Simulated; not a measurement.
# TaSnO3: under pressure, part 2 of 3

The task, for TaSnO3: follow cell and modes under pressure.

DFT PBEsol, scalar-relativistic, plane waves, PAW. Earlier steps stand in the parts before.

### 4 Elastic constants at 2 GPa

input.yaml reads:

```yaml
crystal:
  lattice:
    - [4.0135922182, 0.0, 0.0]
    - [0.0, 4.0135922182, 0.0]
    - [0.0, 0.0, 4.0135922182]
  atoms:
    - { symbol: Ta, position: [0.5, 0.5, 0.5] }
    - { symbol: Sn, position: [0.0, 0.0, 0.0] }
    - { symbol: O, position: [0.0, 0.5, 0.5] }
    - { symbol: O, position: [0.5, 0.0, 0.5] }
    - { symbol: O, position: [0.5, 0.5, 0.0] }
basis:
  ecutwfc: 420
kpoints:
  mp_grid: { grid: [10, 10, 10] }
hamiltonian:
  xc: pbesol
scf:
  occupations: { method: fermi_dirac, width: 0.15 }
output:
  forces: true
  stress: true
  eigenvalues: true
elastic:
  mode: relaxed_ion
  amplitude: 0.005
  stencil: two_point
```

On the command line:

```bash
> dft run input.yaml --threads 1 --pin off --max-ram 3072MiB --backend cpu --events-out ev --progress --plain --runs-dir out
```

Log, shortened:

```text
Warning: RAYON_NUM_THREADS=1 ignored (pool sized by the plan → 1); use --threads N
band count auto-derived: 30 (N_el = 45.0; filled up to band 23; 28 by the electrons, moments and atoms)
[...]
Pseudopotentials: kind: paw
Pseudopotential: Ta, paw, valence charge 13, recommended cutoff 420 eV (normal), Ta.paw
Pseudopotential: Sn, paw, valence charge 14, recommended cutoff 420 eV (normal), Sn.paw
[...]
     5.000e-3      -0.0744      -17441.2852686       8   66725   1328   relax 0 steps, max|allowed force component| 4.65e-30 eV/Å
  strain η (Voigt 23):  stress-route row diagonal C_44 = 6.87 GPa, energy-path curvature d²(F+E_count+ΔE)/dδ²/Ω₀ = 8.07 GPa
         δ    σ_23 (GPa)             F (eV)   n_scf  n_hpsi   n_pw
    -5.000e-3      -0.0343      -17441.2831266       9  108723   1328   relax 0 steps, max|allowed force component| 5.21e-30 eV/Å
     5.000e-3       0.0343      -17441.2831266       8   92870   1328   relax 0 steps, max|allowed force component| 5.05e-30 eV/Å
```

Wall time 37 s (1 thread of Intel Xeon 6975P-C (Granite Rapids), shared host); peak memory 0.64 GiB.

The cell stands under 2.0 GPa, so these are stress–strain coefficients at that pressure.

### 5 The cell under 6 GPa

What is minimised here is the enthalpy; the energy can go up as the cell is squeezed.

input.yaml, as its differences from that of step 4:

```diff
@@ -23,5 +23,6 @@
   eigenvalues: true
-elastic:
-  mode: relaxed_ion
-  amplitude: 0.005
-  stencil: two_point
+relax:
+  adjacent_minimum: "off"
+  f_tol: 0.001
+  max_steps: 60
+  cell: { stress_tol: 0.02, p_target: 6.0 }
```

On the command line:

```bash
> dft run input.yaml --threads 1 --pin off --max-ram 3072MiB --backend cpu --events-out ev --progress --plain --runs-dir out
```

Log:

```text
Warning: RAYON_NUM_THREADS=1 ignored (pool sized by the plan → 1); use --threads N
[... 8 set-up lines as earlier in the session ...]
Crystal: 5 atoms, lattice volume = 64.655 Å³
Basis set: ecut = 420 eV, 1237 PW (Γ), exchange–correlation on 54×54×54 points (8 copies of the dense FFT grid, shifted against one another)
Bands: 28, of which v1, the nominal top of the filled ones, is band 23 counted from 1 (22 counted from 0)
[... 2 set-up lines as earlier in the session ...]
k-points: 56 of 1000
[... 13 set-up lines as earlier in the session ...]
SCF iter   1: F=—  HF=-17441.332818 eV  |F-HF|=—  |Δ(HF+E_count)|=         —  Δρ=1.87e-2  dr2=2.23e-1  ethr=1.77e-3  ⟨swp⟩=5.4  Hψ=6815  notcnv=0
preconditioner: auto → Kerker (q_TF=auto, 2.568 Å⁻¹)  [metal: Δε(μ)=0.018 eV  Ē_g=14.552 eV  σ=0.150 eV  W_gap=0.03  n_scr=18 (ndim 8)  ℏωp=28.1 eV  f_vac=0.000  D(μ)=1.86/eV (n_scr^D=18)]
SCF iter   2: F=—  HF=-17441.284116 eV  |F-HF|=—  |Δ(HF+E_count)|=   4.87e-2  Δρ=3.13e-3  dr2=6.65e-3  ethr=4.95e-4  ⟨swp⟩=2.1  Hψ=2688  notcnv=0
SCF iter   3: F=—  HF=-17441.282998 eV  |F-HF|=—  |Δ(HF+E_count)|=   1.12e-3  Δρ=1.50e-3  dr2=2.35e-3  ethr=1.48e-5  ⟨swp⟩=2.4  Hψ=2244  notcnv=0
SCF iter   4: F=—  HF=-17441.282573 eV  |F-HF|=—  |Δ(HF+E_count)|=   4.25e-4  Δρ=5.78e-4  dr2=3.70e-4  ethr=5.22e-6  ⟨swp⟩=1.1  Hψ=1572  notcnv=0
SCF iter   5: F=—  HF=-17441.282485 eV  |F-HF|=—  |Δ(HF+E_count)|=   8.83e-5  Δρ=1.05e-4  dr2=1.00e-5  ethr=8.22e-7  ⟨swp⟩=2.0  Hψ=2534  notcnv=0
SCF iter   6: F=—  HF=-17441.283115 eV  |F-HF|=—  |Δ(HF+E_count)|=   6.31e-4  Δρ=2.34e-5  dr2=3.63e-7  ethr=2.23e-8  ⟨swp⟩=2.0  Hψ=2814  notcnv=0
SCF iter   7: F=-17441.283115 eV  HF=-17441.283115 eV  |F-HF|=3.26e-9  |Δ(HF+E_count)|=   1.59e-8  Δρ=4.82e-6  dr2=1.47e-8  ethr=2.22e-10  ⟨swp⟩=5.9  Hψ=6543  notcnv=0
SCF 1 converged in 7 iterations: F = -17441.283115 eV  dr2 = 1.47e-8
relax step   1: F+E_penalty+E_count = -17441.28311539 eV  Δ(F+E_penalty+E_count) = +0.000e0 eV  max|allowed force component| = 1.716e-29 eV/Å  Δτ_max = 0.0000 Å  P = +1.998 GPa  Ω = 64.655 Å³  (7 SCF iters, dr2 threshold 1.00e-7 eV, accepted)
Crystal: 5 atoms, lattice volume = 63.030 Å³
[... 2 set-up lines as earlier in the session ...]
iter 1 solved again at ethr=2.14e-5 eV; its pass at ethr=3.10e-3 eV (dr2=9.64e-3 eV) is discarded
SCF iter   1: F=—  HF=-17441.242060 eV  |F-HF|=—  |Δ(HF+E_count)|=         —  Δρ=3.43e-3  dr2=9.56e-3  ethr=2.14e-5  ⟨swp⟩=1.0  Hψ=8925  notcnv=0
preconditioner: auto → Kerker (q_TF=auto, 2.579 Å⁻¹)  [metal: Δε(μ)=0.075 eV  Ē_g=14.839 eV  σ=0.150 eV  W_gap=0.12  n_scr=18 (ndim 8)  ℏωp=28.5 eV  f_vac=0.000  D(μ)=1.86/eV (n_scr^D=18)]
SCF iter   2: F=—  HF=-17441.239926 eV  |F-HF|=—  |Δ(HF+E_count)|=   2.13e-3  Δρ=1.46e-3  dr2=2.00e-3  ethr=2.12e-5  ⟨swp⟩=2.0  Hψ=2211  notcnv=0
SCF iter   3: F=—  HF=-17441.239423 eV  |F-HF|=—  |Δ(HF+E_count)|=   5.03e-4  Δρ=5.29e-4  dr2=1.54e-4  ethr=4.44e-6  ⟨swp⟩=2.5  Hψ=2429  notcnv=0
SCF iter   4: F=—  HF=-17441.240061 eV  |F-HF|=—  |Δ(HF+E_count)|=   6.39e-4  Δρ=2.08e-4  dr2=2.36e-5  ethr=3.43e-7  ⟨swp⟩=2.0  Hψ=2205  notcnv=0
SCF iter   5: F=—  HF=-17441.240062 eV  |F-HF|=—  |Δ(HF+E_count)|=   3.51e-7  Δρ=4.45e-5  dr2=1.50e-6  ethr=5.25e-8  ⟨swp⟩=1.6  Hψ=2090  notcnv=0
SCF iter   6: F=-17441.240062 eV  HF=-17441.240062 eV  |F-HF|=2.70e-8  |Δ(HF+E_count)|=   1.22e-7  Δρ=1.07e-5  dr2=6.37e-8  ethr=1.11e-9  ⟨swp⟩=5.4  Hψ=6215  notcnv=0
SCF 2 converged in 6 iterations: F = -17441.240062 eV  dr2 = 6.37e-8
relax step   2: F+E_penalty+E_count = -17441.24006189 eV  Δ(F+E_penalty+E_count) = +4.305e-2 eV  max|allowed force component| = 4.260e-29 eV/Å  Δτ_max = 0.0000 Å  P = +7.915 GPa  Ω = 63.030 Å³  energy of the carried Pulay correction = +6.563e-3 eV  (6 SCF iters, dr2 threshold 5.00e-7 eV, accepted)
Crystal: 5 atoms, lattice volume = 63.547 Å³
iter 1 solved again at ethr=2.52e-6 eV; its pass at ethr=3.10e-3 eV (dr2=1.13e-3 eV) is discarded
SCF iter   1: F=—  HF=-17441.259926 eV  |F-HF|=—  |Δ(HF+E_count)|=         —  Δρ=1.13e-3  dr2=1.05e-3  ethr=2.52e-6  ⟨swp⟩=2.0  Hψ=8910  notcnv=0
preconditioner: auto → Kerker (q_TF=auto, 2.576 Å⁻¹)  [metal: Δε(μ)=0.025 eV  Ē_g=14.783 eV  σ=0.150 eV  W_gap=0.04  n_scr=18 (ndim 8)  ℏωp=28.3 eV  f_vac=0.000  D(μ)=1.87/eV (n_scr^D=18)]
SCF iter   2: F=—  HF=-17441.259691 eV  |F-HF|=—  |Δ(HF+E_count)|=   2.35e-4  Δρ=4.79e-4  dr2=2.19e-4  ethr=2.33e-6  ⟨swp⟩=2.2  Hψ=2315  notcnv=0
SCF iter   3: F=—  HF=-17441.260295 eV  |F-HF|=—  |Δ(HF+E_count)|=   6.04e-4  Δρ=1.74e-4  dr2=1.67e-5  ethr=4.86e-7  ⟨swp⟩=2.5  Hψ=2471  notcnv=0
SCF iter   4: F=—  HF=-17441.260292 eV  |F-HF|=—  |Δ(HF+E_count)|=   3.07e-6  Δρ=7.02e-5  dr2=2.65e-6  ethr=3.71e-8  ⟨swp⟩=2.0  Hψ=2150  notcnv=0
SCF iter   5: F=-17441.260292 eV  HF=-17441.260292 eV  |F-HF|=2.28e-8  |Δ(HF+E_count)|=   4.82e-8  Δρ=1.43e-5  dr2=1.59e-7  ethr=1.11e-9  ⟨swp⟩=5.2  Hψ=6190  notcnv=0
SCF 3 converged in 5 iterations: F = -17441.260292 eV  dr2 = 1.59e-7
relax step   3: F+E_penalty+E_count = -17441.26029213 eV  Δ(F+E_penalty+E_count) = -2.023e-2 eV  max|allowed force component| = 2.051e-30 eV/Å  Δτ_max = 0.0000 Å  P = +5.950 GPa  Ω = 63.547 Å³  energy of the carried Pulay correction = +4.458e-3 eV  (5 SCF iters, dr2 threshold 5.00e-7 eV, accepted)
Crystal: 5 atoms, lattice volume = 63.534 Å³
iter 1 solved again at ethr=1.70e-9 eV; its pass at ethr=3.10e-3 eV (dr2=7.67e-7 eV) is discarded
SCF iter   1: F=—  HF=-17441.259193 eV  |F-HF|=—  |Δ(HF+E_count)|=         —  Δρ=2.90e-5  dr2=7.85e-7  ethr=1.70e-9  ⟨swp⟩=2.0  Hψ=8835  notcnv=0
preconditioner: auto → Kerker (q_TF=auto, 2.576 Å⁻¹)  [metal: Δε(μ)=0.018 eV  Ē_g=14.784 eV  σ=0.150 eV  W_gap=0.03  n_scr=18 (ndim 8)  ℏωp=28.3 eV  f_vac=0.000  D(μ)=1.87/eV (n_scr^D=18)]
SCF iter   2: F=—  HF=-17441.259853 eV  |F-HF|=—  |Δ(HF+E_count)|=   6.60e-4  Δρ=1.85e-5  dr2=1.93e-7  ethr=1.70e-9  ⟨swp⟩=2.0  Hψ=2806  notcnv=0
SCF iter   3: F=—  HF=-17441.259853 eV  |F-HF|=—  |Δ(HF+E_count)|=   2.59e-8  Δρ=1.08e-5  dr2=5.25e-8  ethr=4.28e-10  ⟨swp⟩=2.0  Hψ=2325  notcnv=0
SCF iter   4: F=-17441.259853 eV  HF=-17441.259853 eV  |F-HF|=1.06e-10  |Δ(HF+E_count)|=   1.06e-8  Δρ=2.87e-6  dr2=4.35e-9  ethr=1.38e-11  ⟨swp⟩=3.4  Hψ=5994  notcnv=0
SCF 4 converged in 4 iterations: F = -17441.259853 eV  dr2 = 4.35e-9
relax step   4: F+E_penalty+E_count = -17441.25985312 eV  Δ(F+E_penalty+E_count) = +4.390e-4 eV  max|allowed force component| = 5.995e-30 eV/Å  Δτ_max = 0.0000 Å  P = +6.000 GPa  Ω = 63.534 Å³  energy of the carried Pulay correction = +4.512e-3 eV  (4 SCF iters, dr2 threshold 6.21e-9 eV, accepted)
[... 1 set-up line as earlier in the session ...]
iter 1 solved again at ethr=7.42e-9 eV; its pass at ethr=3.10e-3 eV (dr2=3.34e-6 eV) is discarded
SCF iter   1: F=—  HF=-17441.255074 eV  |F-HF|=—  |Δ(HF+E_count)|=         —  Δρ=1.43e-4  dr2=2.14e-6  ethr=7.42e-9  ⟨swp⟩=4.1  Hψ=12273  notcnv=0
SCF iter   2: F=—  HF=-17441.255734 eV  |F-HF|=—  |Δ(HF+E_count)|=   6.60e-4  Δρ=7.05e-5  dr2=7.09e-7  ethr=4.76e-9  ⟨swp⟩=2.0  Hψ=2846  notcnv=0
SCF iter   3: F=—  HF=-17441.255734 eV  |F-HF|=—  |Δ(HF+E_count)|=   3.70e-7  Δρ=3.30e-5  dr2=9.95e-8  ethr=1.58e-9  ⟨swp⟩=1.4  Hψ=1608  notcnv=0
SCF iter   4: F=—  HF=-17441.255734 eV  |F-HF|=—  |Δ(HF+E_count)|=   1.16e-7  Δρ=1.21e-6  dr2=5.97e-10  ethr=2.21e-10  ⟨swp⟩=2.0  Hψ=2074  notcnv=0
SCF iter   5: F=—  HF=-17441.255734 eV  |F-HF|=—  |Δ(HF+E_count)|=  9.09e-11  Δρ=4.07e-7  dr2=1.24e-10  ethr=1.33e-12  ⟨swp⟩=2.6  Hψ=2669  notcnv=0
SCF iter   6: F=—  HF=-17441.255734 eV  |F-HF|=—  |Δ(HF+E_count)|=  2.55e-11  Δρ=1.15e-7  dr2=9.11e-12  ethr=1.00e-12  ⟨swp⟩=1.0  Hψ=1568  notcnv=0
SCF iter   7: F=-17441.255734 eV  HF=-17441.255734 eV  |F-HF|=3.64e-12  |Δ(HF+E_count)|=  1.09e-11  Δρ=3.02e-8  dr2=6.53e-13  ethr=1.00e-12  ⟨swp⟩=5.5  Hψ=6305  notcnv=0
SCF 5 converged in 7 iterations: F = -17441.255734 eV  dr2 = 6.53e-13
relax step   5: F+E_penalty+E_count = -17441.25573426 eV  Δ(F+E_penalty+E_count) = +4.119e-3 eV  max|allowed force component| = 4.917e-30 eV/Å  Δτ_max = 0.0000 Å  P = +5.887 GPa  Ω = 63.534 Å³  stress off target by 1.13e-1 GPa  SCF on the basis re-selected at this cell (its energy is not comparable with the rows above)  (7 SCF iters)
basis re-selected at this cell: Δ(F+E_penalty+E_count) = +4.119e-3 eV, ΔP = -0.112 GPa vs the last step (what re-selecting the basis moved, of the pressure what is left beyond the Pulay correction that the steps carried, after the strain that the cell walked since its last selection, with what the two solves' SCF thresholds leave and, on support functions, any second-order correction that the steps lacked; it is no measure of the basis error at this ecutwfc). This SCF's stress stands 1.13e-1 GPa from its target on what of the cell is left free (relax.cell.stress_tol is 2.00e-2 GPa) and its largest allowed force component is 4.92e-30 eV/Å (relax.f_tol is 1.00e-3 eV/Å): not within both, so this SCF does not close the relaxation
Crystal: 5 atoms, lattice volume = 63.503 Å³
iter 1 solved again at ethr=8.02e-9 eV; its pass at ethr=3.10e-3 eV (dr2=3.61e-6 eV) is discarded
SCF iter   1: F=—  HF=-17441.254082 eV  |F-HF|=—  |Δ(HF+E_count)|=         —  Δρ=6.07e-5  dr2=3.38e-6  ethr=8.02e-9  ⟨swp⟩=2.0  Hψ=8833  notcnv=0
preconditioner: auto → Kerker (q_TF=auto, 2.576 Å⁻¹)  [metal: Δε(μ)=0.018 eV  Ē_g=14.787 eV  σ=0.150 eV  W_gap=0.03  n_scr=18 (ndim 8)  ℏωp=28.3 eV  f_vac=0.000  D(μ)=1.87/eV (n_scr^D=18)]
SCF iter   2: F=—  HF=-17441.254741 eV  |F-HF|=—  |Δ(HF+E_count)|=   6.59e-4  Δρ=3.04e-5  dr2=7.30e-7  ethr=7.51e-9  ⟨swp⟩=2.0  Hψ=2730  notcnv=0
SCF iter   3: F=-17441.254741 eV  HF=-17441.254741 eV  |F-HF|=7.37e-9  |Δ(HF+E_count)|=   1.96e-7  Δρ=7.56e-6  dr2=2.67e-8  ethr=7.03e-11  ⟨swp⟩=3.4  Hψ=6734  notcnv=0
SCF 6 converged in 3 iterations: F = -17441.254741 eV  dr2 = 2.67e-8
relax step   6: F+E_penalty+E_count = -17441.25474053 eV  Δ(F+E_penalty+E_count) = +9.937e-4 eV  max|allowed force component| = 1.144e-29 eV/Å  Δτ_max = 0.0000 Å  P = +5.999 GPa  Ω = 63.503 Å³  energy of the carried Pulay correction = +1.216e-4 eV  (3 SCF iters, dr2 threshold 3.17e-8 eV, accepted)
iter 1 solved again at ethr=4.71e-9 eV; its pass at ethr=3.10e-3 eV (dr2=2.12e-6 eV) is discarded
SCF iter   1: F=—  HF=-17441.253924 eV  |F-HF|=—  |Δ(HF+E_count)|=         —  Δρ=2.03e-5  dr2=1.31e-7  ethr=4.71e-9  ⟨swp⟩=4.1  Hψ=12387  notcnv=0
SCF iter   2: F=—  HF=-17441.254584 eV  |F-HF|=—  |Δ(HF+E_count)|=   6.60e-4  Δρ=1.06e-5  dr2=5.64e-8  ethr=2.91e-10  ⟨swp⟩=3.0  Hψ=3270  notcnv=0
SCF iter   3: F=—  HF=-17441.254584 eV  |F-HF|=—  |Δ(HF+E_count)|=   8.39e-9  Δρ=5.47e-6  dr2=1.27e-8  ethr=1.25e-10  ⟨swp⟩=2.1  Hψ=1932  notcnv=0
SCF iter   4: F=—  HF=-17441.254584 eV  |F-HF|=—  |Δ(HF+E_count)|=  3.75e-10  Δρ=2.22e-6  dr2=2.13e-9  ethr=2.83e-11  ⟨swp⟩=2.0  Hψ=2157  notcnv=0
SCF iter   5: F=—  HF=-17441.254584 eV  |F-HF|=—  |Δ(HF+E_count)|=  4.37e-11  Δρ=1.82e-6  dr2=1.00e-9  ethr=4.72e-12  ⟨swp⟩=1.0  Hψ=1568  notcnv=0
SCF iter   6: F=—  HF=-17441.254584 eV  |F-HF|=—  |Δ(HF+E_count)|=  4.00e-11  Δρ=4.20e-7  dr2=4.80e-11  ethr=2.23e-12  ⟨swp⟩=2.2  Hψ=1955  notcnv=0
SCF iter   7: F=—  HF=-17441.254584 eV  |F-HF|=—  |Δ(HF+E_count)|=    0.00e0  Δρ=2.03e-7  dr2=1.14e-11  ethr=1.00e-12  ⟨swp⟩=1.0  Hψ=1568  notcnv=0
SCF iter   8: F=-17441.254584 eV  HF=-17441.254584 eV  |F-HF|=3.64e-12  |Δ(HF+E_count)|=  3.64e-12  Δρ=8.46e-8  dr2=1.86e-12  ethr=1.00e-12  ⟨swp⟩=5.4  Hψ=6061  notcnv=0
SCF 7 converged in 8 iterations: F = -17441.254584 eV  dr2 = 1.86e-12
relax step   7: F+E_penalty+E_count = -17441.25458376 eV  Δ(F+E_penalty+E_count) = +1.568e-4 eV  max|allowed force component| = 3.846e-30 eV/Å  Δτ_max = 0.0000 Å  P = +5.997 GPa  Ω = 63.503 Å³  stress off target by 3.12e-3 GPa  SCF on the basis re-selected at this cell (its energy is not comparable with the rows above)  (8 SCF iters)
basis re-selected at this cell: Δ(F+E_penalty+E_count) = +1.568e-4 eV, ΔP = -0.002 GPa vs the last step (what re-selecting the basis moved, of the pressure what is left beyond the Pulay correction that the steps carried, after the strain that the cell walked since its last selection, with what the two solves' SCF thresholds leave and, on support functions, any second-order correction that the steps lacked; it is no measure of the basis error at this ecutwfc). This SCF's stress stands 3.12e-3 GPa from its target on what of the cell is left free (relax.cell.stress_tol is 2.00e-2 GPa) and its largest allowed force component is 3.85e-30 eV/Å (relax.f_tol is 1.00e-3 eV/Å): within both
SCF converged after 8 iterations
Free energy (F): -17441.254584 eV
Harris-Foulkes:  -17441.254584 eV  (|F-HF|=3.64e-12)
Internal energy: -17441.118463 eV  (E = F + TS)
E sigma→0 (E₀):  -17441.186523 eV
Entropy (-TS):   -0.136121 eV (-27.224 meV/atom)
Fermi energy:    14.236053 eV
--- Per-component energies (eV) ---
  E_band       = -195.467119
  E_kinetic    = 1077.354027
  E_local      = -2261.886784  (includes V_loc(G=0)·N_el)
  E_nonlocal   = 130.713448
  E_hartree    = 1004.677066
  E_xc         = -816.891894
  E_vxc        = -583.320495  (∫ρ·V_xc dr)
  E_paw        = -12789.106252  (= ΣΔE_a)
  E_vpaw       = -567.688774  (= ΣTr[D̂ρ^β])
  E_aug_tail   = 0.007310  (compensation charges beyond the density's cutoff)
  E_ewald      = -3786.589734
  E_core_change = 0.604350  (= ΣΔE_core)
  E_smearing   = -0.136121  (= −TS)
  E_closure    = 0.000000  (closes the sum)
  Σ components = -17441.254584   (vs F -17441.254584, Δ=0.00e0)
--- Forces (eV/Å), atoms counted from 1 ---
  atom   1  Ta     0.00000000    -0.00000000    -0.00000000
  atom   2  Sn    -0.00000000    -0.00000000    -0.00000000
  atom   3  O      0.00000000     0.00000000     0.00000000
  atom   4  O     -0.00000000     0.00000000    -0.00000000
  atom   5  O      0.00000000     0.00000000    -0.00000000
  max |Σ_I F_I| component: 2.10e-30 eV/Å
--- Stress (GPa, compression-positive) ---
        5.996882       0.000000      -0.000000
        0.000000       5.996882       0.000000
       -0.000000       0.000000       5.996882
  P = ⅓ Tr σ = 5.9969 GPa (59.969 kbar)
--- Band table (eV; the first three rows and the last of 56) ---
  k-point 0: bands = ["-55.5283", "-22.1826", "-22.1826", "-22.1826", "-8.7562", "-8.7562", "-8.7056", "-8.7056", "-8.7056", "-7.1100", "-6.0705", "-6.0705", "6.6529", "7.4002", "7.4002", "7.4002", "9.3578", "9.3578", "9.3578", "9.8373", "9.8373", "9.8373", "13.4553", "13.4553", "13.4553", "17.8036", "17.8036", "17.8036"]
  k-point 1: bands = ["-55.5283", "-22.1929", "-22.1822", "-22.1822", "-8.7538", "-8.7521", "-8.7067", "-8.7067", "-8.7055", "-7.0581", "-6.0721", "-6.0210", "6.2494", "7.4111", "7.4111", "7.6919", "9.2384", "9.2384", "9.3199", "9.5920", "9.8003", "9.8003", "13.4634", "13.7415", "13.7415", "17.1654", "17.7273", "17.7273"]
  k-point 2: bands = ["-55.5282", "-22.2198", "-22.1811", "-22.1811", "-8.7476", "-8.7415", "-8.7093", "-8.7093", "-8.7052", "-6.9359", "-6.0765", "-5.8674", "5.6895", "7.4365", "7.4365", "7.4757", "8.9337", "8.9337", "9.2246", "9.6008", "9.7760", "9.7760", "13.4850", "14.4260", "14.4260", "16.0573", "17.5451", "17.5451"]
  k-point 55: bands = ["-55.5270", "-22.2791", "-22.2791", "-22.2791", "-8.7533", "-8.7533", "-8.7533", "-8.6864", "-8.6864", "-5.1128", "-5.1128", "-5.1128", "5.2418", "5.2574", "5.2574", "5.2574", "5.5917", "5.5917", "7.1481", "10.4610", "10.4610", "10.4610", "16.7168", "16.7168", "16.7168", "17.8875", "17.8875", "17.8875"]
--- Relaxed structure (5 steps of the walk, 5 accepted, 2 SCFs on fresh bases) ---
  F+E_penalty+E_count = -17441.25458376 eV   max|allowed force component| = 3.846e-30 eV/Å   (the final SCF, on the basis selected at the relaxed cell)
  cell:  # Å, volume = 63.5035 Å³
    - [3.989628748535404, -1.0261595484938241e-33, -5.135813185032629e-34]
    - [-1.539740866997087e-33, 3.989628748535404, -5.617295671129438e-34]
    - [-3.851859888774472e-34, -5.7777898331617076e-34, 3.989628748535404]
  atoms:
    - { symbol: Ta, position: [0.5, 0.5, 0.5] }
    - { symbol: Sn, position: [-2.63918557701079e-35, 6.997840544656475e-37, 2.7991362179628995e-36] }
    - { symbol: O, position: [5.598272436068128e-36, 0.5, 0.5] }
    - { symbol: O, position: [0.5, 1.9993830129804352e-37, 0.5] }
    - { symbol: O, position: [0.5, 0.5, -9.497069311045966e-37] }
```

It took 21 s on 1 thread of Intel Xeon 6975P-C (Granite Rapids), shared host; peak memory 0.47 GiB.

Step by step:

| step | E - E(step 1) (eV/cell) | largest force component (eV/Å) | pressure (GPa) | volume (Å³) |
| --- | --- | --- | --- | --- |
| 1 | 0.0000 | 0.0000 | 2.00 | 64.65 |
| 2 | 0.0431 | 0.0000 | 7.91 | 63.03 |
| 3 | 0.0228 | 0.0000 | 5.95 | 63.55 |
| 4 | 0.0233 | 0.0000 | 6.00 | 63.53 |
| 5 | 0.0274 | 0.0000 | 5.89 | 63.53 |
| 6 | 0.0284 | 0.0000 | 6.00 | 63.50 |
| 7 | 0.0285 | 0.0000 | 6.00 | 63.50 |

Step 1 is the start. Steps 5, 7 each repeat the geometry before them on a plane-wave basis chosen anew, so the energy can jump there without any move.

«Before» is this run's own start.

|  | before | after | change |
| --- | --- | --- | --- |
| a (Å) | 4.014 | 3.990 | -0.6 % |
| b (Å) | 4.014 | 3.990 | -0.6 % |
| c (Å) | 4.014 | 3.990 | -0.6 % |
| volume (Å³/atom) | 12.93 | 12.70 | -1.8 % |
| shortest distance (Å) | 2.007 | 1.995 | -0.6 % |
| space group (0.01 Å) | Pm-3m | Pm-3m | same |

Forces and stress were held to the start's 48 operations: a distortion of lower symmetry was not tested.

### 6 Phonons at Γ at 6 GPa

input.yaml reads:

```yaml
crystal:
  lattice:
    - [3.9896287485, 0.0, 0.0]
    - [0.0, 3.9896287485, 0.0]
    - [0.0, 0.0, 3.9896287485]
  atoms:
    - { symbol: Ta, position: [0.5, 0.5, 0.5] }
    - { symbol: Sn, position: [0.0, 0.0, 0.0] }
    - { symbol: O, position: [0.0, 0.5, 0.5] }
    - { symbol: O, position: [0.5, 0.0, 0.5] }
    - { symbol: O, position: [0.5, 0.5, 0.0] }
basis:
  ecutwfc: 420
kpoints:
  mp_grid: { grid: [10, 10, 10] }
hamiltonian:
  xc: pbesol
scf:
  occupations: { method: fermi_dirac, width: 0.15 }
output:
  eigenvalues: true
phonons:
  method: dfpt
  eigenvectors: true
```

On the command line:

```bash
> dft run input.yaml --threads 1 --pin off --max-ram 3072MiB --backend cpu --events-out ev --progress --plain --runs-dir out
```

Log, shortened:

```text
Warning: RAYON_NUM_THREADS=1 ignored (pool sized by the plan → 1); use --threads N
zone centre: on kpoints.mp_grid the ground state, and the responses unless they are solved on pairs of k-points, stand on 216 of the mesh's 1000 k-points, reduced under 8 symmetry operations, with k and −k counted as one. Each operation leaves every solved displacement unchanged or reverses it
[...]
[... 1 set-up line as earlier in the session ...]
[...]
  k mesh reduced under 8 symmetry operations, with k and −k counted as one. Each operation leaves every solved displacement unchanged or reverses it
  ASR residual: 1.900e-3 → 0.000e0 eV/Å²; symmetrization residual: 6.257e-6 eV/Å²
  ASR residual per site (eV/Å²): 1.90e-3 7.43e-6 8.44e-4 8.44e-4 8.44e-4
  Γ frequencies (cm⁻¹): -7.61 -7.61 -7.61 0.00 0.00 0.00 251.95 251.95 251.95 265.39 265.39 265.39 598.62 598.62 598.62
  non-analytic LO–TO correction: not included (Born effective charges unavailable; polar crystals: no LO–TO splitting at Γ)
```

It took 89 s on 1 thread of Intel Xeon 6975P-C (Granite Rapids), shared host; peak memory 1.5 GiB.

Optical levels at the zone centre, without the three acoustic modes (i: imaginary):

| cm⁻¹ | THz | modes |
| --- | --- | --- |
| 8i | 0.23i | 3 |
| 252 | 7.55 | 3 |
| 265 | 7.96 | 3 |
| 599 | 17.95 | 3 |

(Part 2 of 3 ends here.)
